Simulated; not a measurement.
# Al5Ni3Pt2: what a guessed cell relaxes into, part 4 of 4

Aim: relax a trial structure of Al5Ni3Pt2 and see where it ends.

DFT PBE, scalar-relativistic, plane waves, PAW.

## (5) Changing settings: xc_grid 3

input.yaml

```yaml
crystal:
  lattice:
    - [2.931356725, 0.0, 0.0]
    - [0.0, 2.931356725, 0.0]
    - [0.0, 0.0, 15.3605443355]
  atoms:
    - { symbol: Al, position: [0.5, 0.5, 0.6862455782] }
    - { symbol: Al, position: [0.5, 0.5, 0.9064340699] }
    - { symbol: Al, position: [0.5, 0.5, 0.0935659301] }
    - { symbol: Al, position: [0.5, 0.5, 0.3137544218] }
    - { symbol: Al, position: [0.5, 0.5, 0.5] }
    - { symbol: Ni, position: [0.0, 0.0, 0.5942548491] }
    - { symbol: Ni, position: [0.0, 0.0, 0.0] }
    - { symbol: Ni, position: [0.0, 0.0, 0.4057451509] }
    - { symbol: Pt, position: [0.0, 0.0, 0.7965775471] }
    - { symbol: Pt, position: [0.0, 0.0, 0.2034224529] }
basis:
  ecutwfc: 420
  xc_grid: 3
kpoints:
  mp_grid: { grid: [12, 12, 4] }
hamiltonian:
  xc: pbe
scf:
  occupations: { method: gaussian, width: 0.1 }
output:
  forces: true
  eigenvalues: true
  stress: true
relax:
  adjacent_minimum: "off"
  f_tol: 0.01
  max_steps: 80
  cell: { stress_tol: 0.05 }
```

Launch:

```
> dft run input.yaml --threads 4 --pin off --max-ram 8192MiB --backend cpu --events-out ev --progress --plain --runs-dir out
```

The log of the run, cut to the lines that bear on the results:

```text
Warning: RAYON_NUM_THREADS=4 ignored (pool sized by the plan → 4); use --threads N
[...]
Pseudopotentials: kind: paw
Pseudopotential: Al, paw, valence charge 3, recommended cutoff 420 eV (normal), Al.paw
Pseudopotential: Ni, paw, valence charge 18, recommended cutoff 420 eV (normal), Ni.paw
Pseudopotential: Pt, paw, valence charge 18, recommended cutoff 420 eV (normal), Pt.paw
Functional definition: PBE
[...]
Crystal: 10 atoms, lattice volume = 131.991 Å³
[...]
    - { symbol: Al, position: [0.5, 0.5, 0.5] }
    - { symbol: Ni, position: [4.824915339873473e-35, -1.6065941504046775e-35, 0.5950180708027505] }
    - { symbol: Ni, position: [-7.904648535537391e-35, 1.832441251420031e-35, -2.823343102444065e-21] }
    - { symbol: Ni, position: [8.109964081914984e-35, -3.223454078128235e-35, 0.4049819291972495] }
    - { symbol: Pt, position: [-5.543519752195053e-35, 9.08521292720856e-36, 0.796727250919777] }
    - { symbol: Pt, position: [-5.440861979006256e-35, 9.08521292720856e-36, 0.20327274908022297] }
```

It took 82 s on 4 threads of Arm Neoverse V1, shared host; peak memory 0.9 GiB.

| run | ending | energy change | pressure (GPa) | gap (eV) | force (eV/Å) | cycles | time |
| --- | --- | --- | --- | --- | --- | --- | --- |
| step 4 | converged | 0 | 0.0 | 0.00 | 0.01 | - | 90 s |
| variant | converged | 0.0 meV/atom | 0.0 | 0.00 | 0.01 | - | 82 s |

Changing the numerical grids hardly moves the energy: 0.0 meV/atom.

## (6) Results

This closing draws on all 4 parts. Changes of volume or cell count from the first structure of part 1.

| quantity | value |
| --- | --- |
| symmetry at the end (tolerance 0.05 Å) | space group P4/mmm (No. 123) |
| conventional cell | a = 2.976 Å, b = 2.976 Å, c = 14.882 Å, α = 90.00°, β = 90.00°, γ = 90.00° |
| volume | 13.18 Å³/atom |
| energy over the elements | -0.76 eV/atom |
| gap on the mesh | none (metal) |

**Reading.** The space group P4/mmm (No. 123) is kept, and the volume per atom shrinks by 6.2 % from the first guess. It lies below the elements, which doesn't yet make it stable: competing phases were not computed in this session. No finished test with a distortion of lower symmetry is shown, so the end may be a saddle point. The runs treat Pt without spin-orbit coupling. A spin-polarised run here lost its starting moments, which speaks against magnetism, though one start doesn't rule it out. Other magnetic orders were not searched.
